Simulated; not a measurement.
CuRh, 2 atoms in the cell. It takes space group R-3m (No. 166, trigonal). Conventional cell: a = 2.651 Å, b = 2.651 Å, c = 12.694 Å, α = 90.00°, β = 90.00°, γ = 120.00°. Rh (site symmetry -3m) is surrounded by 6 Cu at 2.61 Å and 6 Rh at 2.65 Å. Around Cu (site symmetry -3m) lie 6 Rh at 2.61 Å and 6 Cu at 2.65 Å. The cell comes from a database or a generator and needn't be the stable form of this composition.

| Item | Value |
| --- | --- |
| Program | unnamed code |
| Task | single point |
| Functional | HSE06 |
| Potentials or basis | built-in PAW |
| Cutoff | 420 eV (not typed: the program's choice for these potentials) |
| k mesh | 5 × 5 × 5 |
| Occupations | fermi-dirac, width 0.05 eV |
| Spin | spin-orbit coupling, no magnetisation |

Hardware: 1 × NVIDIA H100 80GB HBM3 with 2 threads of AMD EPYC 7R13 Processor (Zen 3) (shared host).

Problem. Estimate the wall time of this run.

Solution. It took 88 s on 1 × NVIDIA H100 80GB HBM3 with 2 threads of AMD EPYC 7R13 Processor (Zen 3) (shared host), peak memory 2.2 GiB. Counts: scf iterations 27, plane waves 525, k points 19, bands 44.
